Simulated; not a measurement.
# CH5FNNbO2: single points with varied inputs, part 2 of 2

Gaussian basis; the settings change from run to run.

## Step 7: SPW92/cc-pVTZ-DK

Set apart from the defaults: atoms shaken by 0.03 Å.

in.yaml reads:

```yaml
crystal:
  periodic: [false, false, false]
  atoms:
    - {symbol: C, position_ang: [0.429739, -1.880933, 0.517630]}
    - {symbol: O, position_ang: [-0.334985, -0.738464, 0.710558]}
    - {symbol: Nb, position_ang: [-0.403660, 1.005440, 0.199889]}
    - {symbol: N, position_ang: [1.054997, 1.469814, -0.672350]}
    - {symbol: O, position_ang: [-1.921171, 1.330626, -0.848140]}
    - {symbol: F, position_ang: [-0.538468, 2.085312, 1.836165]}
    - {symbol: H, position_ang: [-0.111389, -2.704052, -0.117147]}
    - {symbol: H, position_ang: [0.741558, -2.324607, 1.502816]}
    - {symbol: H, position_ang: [1.401452, -1.683988, -0.045545]}
    - {symbol: H, position_ang: [1.874553, 1.661162, -1.195592]}
    - {symbol: H, position_ang: [-1.964001, 1.701435, -1.751450]}
basis:
  gaussian: {orbitals: cc-pVTZ-DK}
hamiltonian: {xc: {name: SPW92}}
```

The run is started by

```sh
> dft run in.yaml --threads 2 --pin off --events-out ev --progress --plain --max-ram 32768MiB --backend cpu
```

Output:

```text
Functional definition: SPW92
  name "SPW92"
  cite "Dirac, Proc. Camb. Phil. Soc. 26, 376 (1930) doi:10.1017/S0305004100016108"
  cite "Slater, Phys. Rev. 81, 385 (1951) doi:10.1103/PhysRev.81.385"
  cite "Perdew & Wang, Phys. Rev. B 45, 13244 (1992) doi:10.1103/PhysRevB.45.13244"
  exchange = slater_x
  correlation = pw_c
1677 factors; their error is unknown
mean field evaluation 1: about -113148.9052 eV, gradient 1.2e2 eV
mean field evaluation 2: about -112928.8886 eV, gradient 3.5e2 eV
mean field evaluation 4: about -113170.9994 eV, gradient 4.3e1 eV
mean field evaluation 8: about -113174.5934 eV, gradient 2.0e0 eV
mean field evaluation 16: about -113174.5594 eV, gradient 3.4e-2 eV
mean field -113174.55937659 eV, -4159.0883446182 hartree, gradient 8.4e-5 eV, S^2 0.000000; 0 other end points of the search recorded, 0 dependent functions left out
reference -113174.55945643 eV, -4159.0883475521 hartree; 42, 42 occupied and 255, 255 virtual orbitals, 1677 factors
Total energy: -113174.55945643 eV, -4159.0883475521 hartree
Relativity: scalar
```

Run time: 8 s. Hardware: 2 threads, shared host.

## Step 8: revPBE/def2-mTZVP

This run has relativity set to scalar.

in.yaml reads:

```yaml
crystal:
  periodic: [false, false, false]
  atoms:
    - {symbol: C, position_ang: [0.447397, -1.916477, 0.503491]}
    - {symbol: O, position_ang: [-0.350153, -0.776148, 0.654533]}
    - {symbol: Nb, position_ang: [-0.433252, 1.044423, 0.215342]}
    - {symbol: N, position_ang: [1.005507, 1.430891, -0.695333]}
    - {symbol: O, position_ang: [-1.951373, 1.362728, -0.882830]}
    - {symbol: F, position_ang: [-0.488413, 2.098555, 1.778996]}
    - {symbol: H, position_ang: [-0.106846, -2.683053, -0.045816]}
    - {symbol: H, position_ang: [0.708927, -2.313589, 1.488434]}
    - {symbol: H, position_ang: [1.366710, -1.681137, -0.041741]}
    - {symbol: H, position_ang: [1.856931, 1.673401, -1.177629]}
    - {symbol: H, position_ang: [-1.990137, 1.703406, -1.776748]}
basis:
  gaussian: {orbitals: def2-mTZVP}
hamiltonian: {xc: {name: revPBE}, pseudopotentials: {relativity: scalar}}
```

Launched as before.

Output:

```text
Functional definition: revPBE
  name "revPBE"
  cite "Zhang & Yang, Phys. Rev. Lett. 80, 890 (1998) doi:10.1103/PhysRevLett.80.890"
  cite "Perdew, Burke & Ernzerhof, Phys. Rev. Lett. 77, 3865 (1996) doi:10.1103/PhysRevLett.77.3865"
  parameter kappa = 1.245
  parameter beta = 0.06672455060314922
  exchange = pbe_x(kappa = kappa, mu = beta*pi^2/3)
  correlation = pbe_c(beta = beta)
1294 factors; their error is unknown
mean field evaluation 1: about -10955.3465 eV, gradient 1.3e2 eV
mean field evaluation 2: about -10705.4427 eV, gradient 3.5e2 eV
mean field evaluation 4: about -10979.2613 eV, gradient 4.5e1 eV
mean field evaluation 8: about -10983.2025 eV, gradient 2.0e0 eV
mean field evaluation 16: about -10983.1686 eV, gradient 4.1e-3 eV
mean field -10983.16856385 eV, -403.6240000626 hartree, gradient 8.3e-5 eV, S^2 0.000000; 0 other end points of the search recorded, 0 dependent functions left out
reference -10983.16866947 eV, -403.6240039438 hartree; 28, 28 occupied and 125, 125 virtual orbitals, 1294 factors
Total energy: -10983.16866947 eV, -403.6240039438 hartree
Relativity: scalar
```

Run time: 5 s. Hardware: 2 threads, shared host.

## Step 9: PBE0/def2-TZVPD

Set apart from the defaults: atoms shaken by 0.15 Å.

in.yaml reads:

```yaml
crystal:
  periodic: [false, false, false]
  atoms:
    - {symbol: C, position_ang: [0.664755, -1.895141, 0.495905]}
    - {symbol: O, position_ang: [-0.302299, -0.602510, 0.589612]}
    - {symbol: Nb, position_ang: [-0.493299, 1.099121, 0.286942]}
    - {symbol: N, position_ang: [1.228466, 1.476558, -0.762528]}
    - {symbol: O, position_ang: [-1.634854, 1.239527, -1.304427]}
    - {symbol: F, position_ang: [-0.467719, 2.233523, 1.610273]}
    - {symbol: H, position_ang: [0.112906, -2.855824, 0.015216]}
    - {symbol: H, position_ang: [0.630589, -2.281257, 1.734709]}
    - {symbol: H, position_ang: [1.400400, -1.412316, -0.017799]}
    - {symbol: H, position_ang: [1.707457, 1.728812, -1.372726]}
    - {symbol: H, position_ang: [-1.979080, 1.867266, -2.071677]}
basis:
  gaussian: {orbitals: def2-TZVPD}
hamiltonian: {xc: {name: PBE0}}
output: {forces: true}
```

Same command.

Output, shortened:

```text
Functional definition: PBE0
  name "PBE0"
  cite "Adamo & Barone, J. Chem. Phys. 110, 6158 (1999) doi:10.1063/1.478522"
  cite "Perdew, Burke & Ernzerhof, Phys. Rev. Lett. 77, 3865 (1996) doi:10.1103/PhysRevLett.77.3865"
  parent pbe
[...]
1544 factors; their error is unknown
[...]
mean field -10963.35648902 eV, -402.8959197417 hartree, gradient 2.4e-5 eV, S^2 0.000000; 0 other end points of the search recorded, 0 dependent functions left out
[...]
reference -10963.35654820 eV, -402.8959219163 hartree; 28, 28 occupied and 251, 251 virtual orbitals, 1544 factors
Total energy: -10963.35654820 eV, -402.8959219163 hartree
Atom 0 at     0.664755    -1.895141     0.495905 Å, force    -6.323842    -1.951895     4.642990 eV/Å
Atom 1 at    -0.302299    -0.602510     0.589612 Å, force     0.977549    -6.831371     1.257735 eV/Å
Atom 2 at    -0.493299     1.099121     0.286942 Å, force     6.195697     2.027881   -12.120909 eV/Å
Atom 3 at     1.228466     1.476558    -0.762528 Å, force   -15.442168    -6.366597    17.093499 eV/Å
Atom 4 at    -1.634854     1.239527    -1.304427 Å, force    -1.661119     1.894916    -0.922326 eV/Å
Atom 5 at    -0.467719     2.233523     1.610273 Å, force    -0.421592     3.198716     4.417995 eV/Å
Atom 6 at     0.112906    -2.855824     0.015216 Å, force     1.159350     2.847352     0.444253 eV/Å
Atom 7 at     0.630589    -2.281257     1.734709 Å, force     1.153645     1.554115    -3.810980 eV/Å
Atom 8 at     1.400400    -1.412316    -0.017799 Å, force     2.865721     0.538861    -1.019448 eV/Å
Atom 9 at     1.707457     1.728812    -1.372726 Å, force     9.996417     5.208213   -12.880219 eV/Å
Atom 10 at    -1.979080     1.867266    -2.071677 Å, force     1.500341    -2.120191     2.897409 eV/Å
Dipole moment:    -0.372598    -0.583949     0.150020 e Å
```

It took 22 s on 2 threads, shared host; peak memory 0.94 GiB.

Largest force 23.899 eV/Å, dipole 3.40 D.

## Step 10: B97/def2-TZVPD

Options: a point charge of 2.00 e beside it.

in.yaml reads:

```yaml
crystal:
  periodic: [false, false, false]
  atoms:
    - {symbol: C, position_ang: [0.447397, -1.916477, 0.503491]}
    - {symbol: O, position_ang: [-0.350153, -0.776148, 0.654533]}
    - {symbol: Nb, position_ang: [-0.433252, 1.044423, 0.215342]}
    - {symbol: N, position_ang: [1.005507, 1.430891, -0.695333]}
    - {symbol: O, position_ang: [-1.951373, 1.362728, -0.882830]}
    - {symbol: F, position_ang: [-0.488413, 2.098555, 1.778996]}
    - {symbol: H, position_ang: [-0.106846, -2.683053, -0.045816]}
    - {symbol: H, position_ang: [0.708927, -2.313589, 1.488434]}
    - {symbol: H, position_ang: [1.366710, -1.681137, -0.041741]}
    - {symbol: H, position_ang: [1.856931, 1.673401, -1.177629]}
    - {symbol: H, position_ang: [-1.990137, 1.703406, -1.776748]}
basis:
  gaussian: {orbitals: def2-TZVPD, point_charges: [{charge: 2.00, position_ang: [5.621, -0.324, -0.725]}]}
hamiltonian: {xc: {name: B97}}
output: {forces: true}
```

Launched as before.

Output, shortened:

```text
Functional definition: B97
  name "B97"
  cite "Becke, J. Chem. Phys. 107, 8554 (1997) doi:10.1063/1.475007"
[...]
      + integral(e_c_pw_opposite_spin*poly(b97_u_opposite, cos0, cos1, cos2))
1544 factors; their error is unknown
[...]
mean field -10976.50939012 eV, -403.3792799418 hartree, gradient 6.0e-5 eV, S^2 0.000000; 0 other end points of the search recorded, 0 dependent functions left out
[...]
reference -10976.50944018 eV, -403.3792817815 hartree; 28, 28 occupied and 251, 251 virtual orbitals, 1544 factors
Total energy: -10976.50944018 eV, -403.3792817815 hartree
Atom 0 at     0.447397    -1.916477     0.503491 Å, force    -0.380951    -0.192864     0.248606 eV/Å
Atom 1 at    -0.350153    -0.776148     0.654533 Å, force     0.230950    -0.192158     0.009536 eV/Å
Atom 2 at    -0.433252     1.044423     0.215342 Å, force    -1.895960     0.321258     0.572047 eV/Å
Atom 3 at     1.005507     1.430891    -0.695333 Å, force     1.674769    -0.100195    -0.542170 eV/Å
Atom 4 at    -1.951373     1.362728    -0.882830 Å, force     0.412373    -0.177023     0.383567 eV/Å
Atom 5 at    -0.488413     2.098555     1.778996 Å, force     0.119389    -0.110546    -0.101667 eV/Å
Atom 6 at    -0.106846    -2.683053    -0.045816 Å, force     0.052311    -0.033894    -0.034393 eV/Å
Atom 7 at     0.708927    -2.313589     1.488434 Å, force     0.004329    -0.050087     0.053234 eV/Å
Atom 8 at     1.366710    -1.681137    -0.041741 Å, force     0.253274     0.083193    -0.209017 eV/Å
Atom 9 at     1.856931     1.673401    -1.177629 Å, force    -0.161448     0.301423    -0.198767 eV/Å
Atom 10 at    -1.990137     1.703406    -1.776748 Å, force    -0.127542     0.112391    -0.235345 eV/Å
Dipole moment:    -0.427321    -0.253232    -0.333003 e Å
```

Wall time 30 s (2 threads, shared host); peak memory 1 GiB.

Largest force 2.006 eV/Å, dipole 2.87 D.

## Step 11: The runs in one table

```
             level  charge  multiplicity               geometry  functions  energy (eV)   time
 r2SCAN0/def2-SVPD       0             1                relaxed        183   -10962.016   16 s
r2SCAN0/def2-mTZVP       0             1                relaxed        153   -10971.725   12 s
  SPW92/def2-TZVPP       0             1                relaxed        281   -10908.436   12 s
    BHLYP/def2-SVP       0             1                 shaken        126   -10953.362   20 s
   PBE/def2-mTZVPP       0             1  relaxed, point charge        173   -10969.710  5.5 s
  SPW92/cc-pVTZ-DK       0             1                 shaken        297  -113174.559    8 s
 revPBE/def2-mTZVP       0             1                relaxed        153   -10983.169    5 s
   PBE0/def2-TZVPD       0             1                 shaken        279   -10963.357   22 s
    B97/def2-TZVPD       0             1  relaxed, point charge        279   -10976.509   30 s
```

## Step 12: What came out

The summary covers parts 1 to 2.

| quantity | value |
| --- | --- |
| runs | 9 |
| quickest | revPBE/def2-mTZVP, 5 s |
| slowest | B97/def2-TZVPD, 30 s |
| spread of total energies, same state and geometry | 74.7 eV |

In words: B97/def2-TZVPD took 6 times as long as revPBE/def2-mTZVP. The jobs differ in tasks and options as well as level. Total energies at one charge and spin differ by 75 eV between levels, so only differences within one level mean anything. Some of these runs are scalar-relativistic and others not, which shifts the totals of all-electron atoms past neon by eV; core potentials, where a basis has them, take the core out of the total altogether. At the PBE0-D4/def2-TZVP geometry and in the same state, runs without warnings or point charges leave forces up to 0.17 eV/Å (r2SCAN0/def2-SVPD), against 23.9 eV/Å where the atoms were moved.
